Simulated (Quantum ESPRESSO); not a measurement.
# FeB2: single point with PBE

FeB2:

```xyz
3
Lattice="3.0450 0.0000 0.0000 -1.5225 2.6370 0.0000 0.0000 0.0000 3.0350" Properties=species:S:1:pos:R:3 pbc="T T T"
Fe    0.0000    0.0000    0.0000
B     1.5225    0.8790    1.5175
B     0.0000    1.7580    1.5175
```

```
Program             : Quantum ESPRESSO 7.5
Task                : single point
Functional          : PBE
Potentials or basis : SSSP 1.3 efficiency PBE
Cutoff              : 871 eV
Density cutoff      : 10640 eV
k mesh              : 10 × 10 × 9
Occupations         : fermi-dirac, width 0.05 eV
Spin                : collinear spin, ferromagnetic start
Starting moments    : [3.0, 0.0, 0.0] μB
```

```
Pressure                                              : -12.6 GPa
Band gap on the k mesh                                : none (metal or under the smearing width)
Net moment                                            : 2.34 μB per cell
Absolute moment                                       : 2.45 μB per cell
Site moments                                          : Fe +2.15; B +0.05 μB
Valence electrons inside the program's atomic spheres : Fe 14.06; B 1.36
```

Stress tensor (GPa, compression positive):
```
-14.54   0.00   0.00
  0.00 -14.54   0.00
  0.00   0.00  -8.81
```

Levels at points of the mesh, in eV from the Fermi level:
Spin up:
| k point | band 10 | band 11 | band 12 | band 13 | band 14 | band 15 |
| --- | --- | --- | --- | --- | --- | --- |
| (0.00, 0.00, 0.00) | -2.36 | -2.28 | 0.91 | 0.91 | 4.65 | 4.65 |
| (0.00, -0.50, 0.00) | -2.57 | -2.08 | -1.75 | 3.72 | 4.13 | 5.48 |
Spin down:
| k point | band 8 | band 9 | band 10 | band 11 | band 12 | band 13 |
| --- | --- | --- | --- | --- | --- | --- |
| (0.00, 0.00, 0.00) | -2.49 | -2.27 | -0.47 | -0.47 | 2.24 | 2.24 |
| (0.00, -0.50, 0.00) | -3.24 | -2.80 | -0.72 | 0.16 | 0.65 | 3.70 |

It took 43 s on 2 MPI ranks on AMD EPYC 7R43 64-Core Processor (Zen 3), on a shared host, peak memory 0.44 GiB a rank.

Caveat: a cell with one magnetic atom can't hold antiferromagnetic order, which such compounds often take.
